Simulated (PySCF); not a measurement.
# borazine (B₃N₃H₆): electronic excitations at several levels of theory

How much do the electronic excitations of borazine (B₃N₃H₆) (`B1NBNBN1`) depend on the level of theory, and what does each level cost?

The runs use PySCF 2.14.0, with density-fitted response routines of our own; the level of theory stands in each step. All values are computed, except where a source is named. Atoms are numbered from 0 throughout.

**Experimental background.**

NIST CCCBDB Release 22 (SRD 101), experimental polarizabilities reports, for the gas: polarisability 8 Å³.

How close the calculation comes is told below.

## (1) Starting geometry

12 atoms, charge 0, multiplicity 1; geometry from: GFN2-xTB. The atoms were then displaced at random by about 0.03 Å, so the start is not that level's minimum.

Bonds of the start (Å): B0–N1 1.46, N1–B2 1.45, B2–N3 1.26, N3–B4 1.48, B4–N5 1.39, N5–B0 1.48, B0–H6 1.10, N1–H7 1.07, B2–H8 1.23, N3–H9 1.08, B4–H10 1.18, N5–H11 1.01.

## (2) Relaxing the molecule at PBE0-D3(BJ)/def2-SVP

The job: settings as JSON, then the geometry in Å.

```
{"job": {"xc": "PBE0", "basis": "def2-SVP", "d3": "d3bj", "grid": 1, "shake": 0.03, "kind": "geom"}, "charge": 0, "multiplicity": 1}
B      1.046390    -1.122180    -0.077540
N      1.326090     0.271440     0.233450
B      0.341540     1.334220     0.294710
N     -0.855220     1.019640     0.068700
B     -1.396050    -0.317190    -0.275300
N     -0.400110    -1.284060    -0.336130
H      1.819620    -1.903030    -0.163920
H      2.359840     0.507770     0.405290
H      0.726190     2.455400     0.635080
H     -1.652300     1.738910     0.169980
H     -2.548000    -0.550900    -0.406170
H     -0.650130    -2.234150    -0.549210
```

Launch:

```console
OMP_NUM_THREADS=1 python probes_run.py task.json out
```

This one command runs all jobs of the session in turn.

Log:

```text
step   0  E = -242.15571155  max force = 0.239867
step   1  E = -242.18192851  max force = 0.050796
step   2  E = -242.19845137  max force = 0.028787
step   3  E = -242.20321378  max force = 0.008447
step   4  E = -242.20339896  max force = 0.004547
step   5  E = -242.20358452  max force = 0.004576
step   6  E = -242.20363638  max force = 0.001061
step   7  E = -242.20364077  max force = 0.000281
optimisation converged
```

Run time: 27 s. Hardware: 1 thread of Arm Neoverse V2, shared host; peak memory 0.47 GiB.

Relaxation path:

| step | energy from step 0 (eV) | largest force component (eV/Å) |
| --- | --- | --- |
| 0 | 0.0000 | 12.3345 |
| 1 | -0.7134 | 2.6120 |
| 2 | -1.1630 | 1.4803 |
| 3 | -1.2926 | 0.4344 |
| 4 | -1.2976 | 0.2338 |
| 5 | -1.3027 | 0.2353 |
| 6 | -1.3041 | 0.0546 |
| 7 | -1.3042 | 0.0144 |

Distances of close pairs at the start and the end, largest changes first:

| bond | before (Å) | after (Å) | change (Å) |
| --- | --- | --- | --- |
| B2–N3 | 1.258 | 1.426 | +0.169 |
| B0–H6 | 1.102 | 1.210 | +0.107 |
| N3–H9 | 1.078 | 1.011 | -0.067 |
| N1–H7 | 1.074 | 1.011 | -0.063 |
| N3–B4 | 1.483 | 1.427 | -0.056 |
| B0–N5 | 1.478 | 1.427 | -0.051 |
| B4–N5 | 1.389 | 1.427 | +0.037 |
| B0–N1 | 1.455 | 1.427 | -0.028 |

The final coordinates are the input of the step that follows.

| at the end point | value |
| --- | --- |
| point group (found at 0.08 Å tolerance) | D3h |
| rotational constants (GHz, main isotopes) | 5.286, 5.286, 2.643 |
| dipole moment (D) | 0.00 |

## (3) Excited states and response: PBE0/aug-cc-pVDZ

The job: settings as JSON, then the geometry in Å.

```
{"job": {"kind": "uv", "xc": "PBE0", "basis": "aug-cc-pVDZ"}, "charge": 0, "multiplicity": 1}
B      1.001928    -1.054577    -0.087117
N      1.365433     0.285585     0.240390
B      0.409933     1.341501     0.331888
N     -0.955944     1.013368     0.083734
B     -1.382501    -0.308201    -0.244189
N     -0.380230    -1.320337    -0.322033
H      1.832021    -1.931163    -0.163576
H      2.339694     0.497191     0.409553
H      0.745568     2.470275     0.608407
H     -1.650296     1.745945     0.144847
H     -2.547939    -0.559774    -0.448437
H     -0.659808    -2.263943    -0.554527
```

With the program's defaults for keys left out, this is: TDDFT PBE0/aug-cc-pVDZ, vertical, gas phase, core orbitals frozen in the response.

Log:

```text
coarse grid: 10168 points
cycle   1  E = -242.3156991006  dE =  7.694e-01  |g| = 5.244e-01  |ddm| = 8.618e+00
cycle   2  E = -242.2659118349  dE =  4.979e-02  |g| = 7.142e-01  |ddm| = 2.140e+00
cycle   3  E = -242.3807375790  dE = -1.148e-01  |g| = 3.843e-02  |ddm| = 9.943e-01
cycle   4  E = -242.3810639189  dE = -3.263e-04  |g| = 1.443e-02  |ddm| = 1.083e-01
cycle   5  E = -242.3811182959  dE = -5.438e-05  |g| = 2.476e-03  |ddm| = 3.863e-02
cycle   6  E = -242.3811198923  dE = -1.596e-06  |g| = 1.463e-04  |ddm| = 6.085e-03
final grid: 98832 points
cycle   7  E = -242.3954730711  dE = -2.478e-05  |g| = 9.430e-03  |ddm| = 1.551e-01
cycle   8  E = -242.3954541338  dE =  1.894e-05  |g| = 1.344e-02  |ddm| = 3.299e-02
cycle   9  E = -242.3954935484  dE = -3.941e-05  |g| = 3.150e-04  |ddm| = 1.844e-02
cycle  10  E = -242.3954935799  dE = -3.146e-08  |g| = 1.096e-04  |ddm| = 1.440e-03
cycle  11  E = -242.3954935827  dE = -2.816e-09  |g| = 2.759e-05  |ddm| = 2.465e-04
cycle  12  E = -242.3954935829  dE = -1.642e-10  |g| = 1.020e-05  |ddm| = 6.033e-05
converged SCF energy = -242.3954935829

Static polarisability (au): isotropic 62.647, principal 44.214 71.862 71.865

Singlet excitations
state   eV       nm        f      main configurations
  1   6.7486    183.7   0.00000   H-1->L+1 0.26, H->L+2 0.26, H->L+1 0.23
  2   7.1020    174.6   0.00000   H->L 0.90
  3   7.1024    174.6   0.00000   H-1->L 0.90
  4   7.3894    167.8   0.00000   H->L+1 0.26, H-1->L+2 0.26, H-1->L+1 0.23
  5   7.4728    165.9   0.04557   H->L+4 0.40, H-1->L+3 0.40
  6   7.6390    162.3   0.00102   H-1->L+3 0.37, H->L+4 0.37
  7   7.6391    162.3   0.00018   H->L+3 0.37, H-1->L+4 0.37
  8   7.6508    162.1   0.32712   H->L+2 0.43, H-1->L+1 0.43, H-1->L+5 0.10
  9   7.6509    162.1   0.32627   H-1->L+2 0.42, H->L+1 0.42, H->L+5 0.10
 10   7.7224    160.6   0.05500   H-2->L+2 0.46, H-3->L+1 0.46

Triplet excitations (Tamm-Dancoff, eV): 6.1688 6.3614 6.3615 6.4754
```

Run time: 23 s. Hardware: 1 thread of Arm Neoverse V2, shared host; peak memory 0.79 GiB.

Frontier orbitals and where they lie:

| orbital | eV | atoms |
| --- | --- | --- |
| HOMO−3 | -9.14 | B0 23 %, H6 17 %, B4 16 % |
| HOMO−2 | -9.14 | B2 25 %, H8 19 %, N3 12 % |
| HOMO−1 | -8.16 | N3 42 %, N5 24 %, B0 8 % |
| HOMO | -8.16 | N1 43 %, N5 23 %, B4 8 % |
| LUMO | 0.00 | H9 16 %, H11 16 %, H7 16 % |
| LUMO+1 | 0.21 | B4 31 %, B0 30 %, N5 10 % |
| LUMO+2 | 0.21 | B2 40 %, B0 12 %, B4 10 % |

With each of the 10 states as a Gaussian band of 0.4 eV half-width at 1/e, the curve within the window shown has maxima at 163 nm (ε 30,000) L/(mol cm). Beyond the last state computed it falls off for lack of states. The curve at chosen wavelengths:

| nm | ε (L/mol/cm) |
| --- | --- |
| 155 | 12731 |
| 157 | 19131 |
| 159 | 25130 |
| 161 | 29141 |
| 163 | 30109 |
| 164 | 29387 |
| 166 | 25946 |
| 168 | 20832 |
| 170 | 15320 |
| 172 | 10391 |
| 174 | 6540 |
| 176 | 3843 |
| 178 | 2120 |
| 179 | 1540 |
| 181 | 780 |
| 183 | 375 |
| 185 | 172 |
| 187 | 76 |
| 189 | 32 |
| 191 | 13 |
| 193 | 5 |
| 194 | 3 |
| 196 | 1 |
| 198 | 0 |
| 200 | 0 |
| 202 | 0 |

Further results of this job:

| property | computed | measured |
| --- | --- | --- |
| dipole moment (D) | 0.00 | – |
| polarisability (Å³) | 9.28 | 8.00 |
| HOMO–LUMO gap (eV) | 8.16 | – |
| −ε(HOMO) (eV) | 8.16 | – |

Measured: gas; NIST CCCBDB Release 22 (SRD 101), experimental polarizabilities.

## (4) Excited states and response: PBE0/def2-TZVPD

Same as in step 3 but for these lines:

```diff
@@ -1,2 +1,2 @@
-{"job": {"kind": "uv", "xc": "PBE0", "basis": "aug-cc-pVDZ"}, "charge": 0, "multiplicity": 1}
+{"job": {"kind": "uv", "xc": "PBE0", "basis": "def2-TZVPD"}, "charge": 0, "multiplicity": 1}
 B      1.001928    -1.054577    -0.087117
```

Method: TDDFT PBE0/def2-TZVPD, vertical, gas phase, core orbitals frozen in the response.

Log:

```text
coarse grid: 10168 points
cycle   1  E = -242.4022460884  dE =  7.409e-01  |g| = 5.450e-01  |ddm| = 2.999e+00
cycle   2  E = -242.3494956617  dE =  5.275e-02  |g| = 7.489e-01  |ddm| = 1.236e+00
cycle   3  E = -242.4704373652  dE = -1.209e-01  |g| = 4.054e-02  |ddm| = 5.380e-01
cycle   4  E = -242.4707629879  dE = -3.256e-04  |g| = 1.732e-02  |ddm| = 8.907e-02
cycle   5  E = -242.4708366136  dE = -7.363e-05  |g| = 2.840e-03  |ddm| = 1.962e-02
cycle   6  E = -242.4708385188  dE = -1.905e-06  |g| = 2.286e-04  |ddm| = 4.383e-03
final grid: 98832 points
cycle   7  E = -242.4561598110  dE = -6.411e-05  |g| = 9.344e-03  |ddm| = 3.123e-01
cycle   8  E = -242.4561435677  dE =  1.624e-05  |g| = 1.287e-02  |ddm| = 1.666e-02
cycle   9  E = -242.4561773441  dE = -3.378e-05  |g| = 4.337e-04  |ddm| = 7.521e-03
cycle  10  E = -242.4561773854  dE = -4.130e-08  |g| = 1.070e-04  |ddm| = 9.277e-04
cycle  11  E = -242.4561773882  dE = -2.753e-09  |g| = 4.111e-05  |ddm| = 1.832e-04
cycle  12  E = -242.4561773886  dE = -3.832e-10  |g| = 1.188e-05  |ddm| = 5.083e-05
converged SCF energy = -242.4561773886

Static polarisability (au): isotropic 62.293, principal 43.848 71.514 71.518

Singlet excitations
state   eV       nm        f      main configurations
  1   6.7841    182.8   0.00000   H->L+2 0.28, H-1->L+1 0.28, H->L+1 0.22
  2   7.2060    172.1   0.00000   H->L 0.93
  3   7.2064    172.0   0.00000   H-1->L 0.93
  4   7.4177    167.1   0.00000   H->L+1 0.28, H-1->L+2 0.28, H-1->L+1 0.22
  5   7.7041    160.9   0.00861   H-3->L+1 0.32, H-2->L+2 0.32, H->L+4 0.12
  6   7.7141    160.7   0.35945   H->L+2 0.34, H-1->L+1 0.34, H-1->L+2 0.13
  7   7.7144    160.7   0.35268   H-1->L+2 0.33, H->L+1 0.33, H-1->L+1 0.13
  8   7.7539    159.9   0.10957   H->L+4 0.28, H-1->L+3 0.28, H-2->L+2 0.15
  9   7.8885    157.2   0.00003   H-1->L+3 0.31, H->L+4 0.31, H-2->L+1 0.09
 10   7.8886    157.2   0.00002   H->L+3 0.31, H-1->L+4 0.31, H-3->L+1 0.09

Triplet excitations (Tamm-Dancoff, eV): 6.2132 6.3981 6.3982 6.5022
```

Run time: 41 s. Hardware: 1 thread of Arm Neoverse V2, shared host; peak memory 0.92 GiB.

In short: HOMO -8.19 eV, LUMO 0.11 eV; lowest singlet 6.78 eV.

## (5) Excited states and response: PBE0/6-31+G*

Same as in step 4 but for these lines:

```diff
@@ -1,2 +1,2 @@
-{"job": {"kind": "uv", "xc": "PBE0", "basis": "def2-TZVPD"}, "charge": 0, "multiplicity": 1}
+{"job": {"kind": "uv", "xc": "PBE0", "basis": "6-31+G*"}, "charge": 0, "multiplicity": 1}
 B      1.001928    -1.054577    -0.087117
```

Level: TDDFT PBE0/6-31+G*, vertical, gas phase, core orbitals frozen in the response.

Log:

```text
coarse grid: 10168 points
cycle   1  E = -242.3456578818  dE =  7.657e-01  |g| = 5.220e-01  |ddm| = 3.274e+00
cycle   2  E = -242.3017491885  dE =  4.391e-02  |g| = 6.943e-01  |ddm| = 1.037e+00
cycle   3  E = -242.4111464161  dE = -1.094e-01  |g| = 4.199e-02  |ddm| = 6.038e-01
cycle   4  E = -242.4115220904  dE = -3.757e-04  |g| = 1.590e-02  |ddm| = 5.431e-02
cycle   5  E = -242.4115878486  dE = -6.576e-05  |g| = 1.645e-03  |ddm| = 1.901e-02
cycle   6  E = -242.4115885952  dE = -7.466e-07  |g| = 1.075e-04  |ddm| = 2.843e-03
final grid: 98832 points
cycle   7  E = -242.3668726216  dE = -1.780e-05  |g| = 9.501e-03  |ddm| = 2.951e-02
cycle   8  E = -242.3668542699  dE =  1.835e-05  |g| = 1.339e-02  |ddm| = 1.754e-02
cycle   9  E = -242.3668936570  dE = -3.939e-05  |g| = 3.293e-04  |ddm| = 9.786e-03
cycle  10  E = -242.3668936914  dE = -3.444e-08  |g| = 1.081e-04  |ddm| = 5.067e-04
cycle  11  E = -242.3668936941  dE = -2.626e-09  |g| = 2.459e-05  |ddm| = 1.256e-04
cycle  12  E = -242.3668936942  dE = -1.229e-10  |g| = 1.060e-05  |ddm| = 3.247e-05
converged SCF energy = -242.3668936942

Static polarisability (au): isotropic 57.648, principal 38.971 66.985 66.988

Singlet excitations
state   eV       nm        f      main configurations
  1   6.8239    181.7   0.00000   H->L+2 0.26, H-1->L+1 0.26, H->L+1 0.23
  2   7.2172    171.8   0.00000   H->L 0.89
  3   7.2176    171.8   0.00000   H-1->L 0.89
  4   7.4550    166.3   0.00000   H->L+1 0.26, H-1->L+2 0.26, H->L+2 0.23
  5   7.5458    164.3   0.05384   H->L+4 0.38, H-1->L+3 0.37, H->L+3 0.11
  6   7.7199    160.6   0.32834   H->L+2 0.41, H-1->L+1 0.41, H-1->L+5 0.09
  7   7.7199    160.6   0.32677   H-1->L+2 0.40, H->L+1 0.40, H->L+5 0.09
  8   7.7289    160.4   0.00207   H-1->L+3 0.44, H->L+4 0.44, H->L 0.09
  9   7.7290    160.4   0.00032   H->L+3 0.45, H-1->L+4 0.44, H-1->L 0.09
 10   7.8364    158.2   0.00070   H-1->L+4 0.38, H->L+3 0.38, H-1->L+3 0.11

Triplet excitations (Tamm-Dancoff, eV): 6.2198 6.4274 6.4275 6.5596
```

Run time: 12 s. Hardware: 1 thread of Arm Neoverse V2, shared host; peak memory 0.53 GiB.

In short: HOMO -8.13 eV, LUMO 0.23 eV; lowest singlet 6.82 eV.

## (6) Comparing the runs: electronic excitations

Excitations and ground-state properties, with basis size and wall time:

| run | lowest singlet (eV) | brightest (eV) | f | gap (eV) | α (Å³) | μ (D) | functions | time |
| --- | --- | --- | --- | --- | --- | --- | --- | --- |
| PBE0/aug-cc-pVDZ | 6.75 | 7.65 | 0.327 | 8.16 | 9.28 | 0.00 | 192 | 23 s |
| PBE0/def2-TZVPD | 6.78 | 7.71 | 0.359 | 8.30 | 9.23 | 0.00 | 276 | 41 s |
| PBE0/6-31+G* | 6.82 | 7.72 | 0.328 | 8.35 | 8.54 | 0.00 | 120 | 12 s |

Measured polarisability: 8.00 Å³ (gas; NIST CCCBDB Release 22 (SRD 101), experimental polarizabilities).

## (7) Summary of results

| quantity | value |
| --- | --- |
| point group | D3h |
| rotational constants (main isotopes) | 5.29, 5.29, 2.64 GHz |
| lowest singlet (PBE0/aug-cc-pVDZ) | 6.75 eV (184 nm), f = 0.000 |
| brightest single state of those computed | state 8, 7.65 eV, f = 0.327 |
| lowest triplet | 6.17 eV |
| range of the lowest singlet | 6.75 to 6.82 eV |

In words: Single values in the summary come from the first run of each kind that ended normally (PBE0/aug-cc-pVDZ), which need not be the best level. The start was shaken at random, so part of the energy gained undoes that. Relaxing lowered the energy by 1.304 eV in 7 steps; the close pair that moved most is B2–N3, from 1.258 to 1.426 Å. No frequency check was run at this level, so the end point may be a saddle. The lowest singlet, at 6.75 eV, is HOMO−1→LUMO+1 0.26, HOMO→LUMO+2 0.26 and is dark; of the 10 states computed, the strongest absorption comes from states 8 to 9 together at 7.65 eV. The lowest triplet lies 0.58 eV below the lowest singlet (triplets in Tamm-Dancoff, singlets in full TDDFT). The polarisability is 16 % above the measured 8.00 Å³. The lowest singlet runs from 6.75 eV (PBE0/aug-cc-pVDZ) to 6.82 eV (PBE0/6-31+G*), while the orbital gap spans 8.16 to 8.35 eV. The lowest state need not be the same one in every run. For the measured polarisability, PBE0/6-31+G* misses least (0.54 Å³, 12 s) and PBE0/aug-cc-pVDZ most (1.28 Å³, 23 s). One molecule ranks no method: errors cancel, and vibration and temperature are missing from all runs.
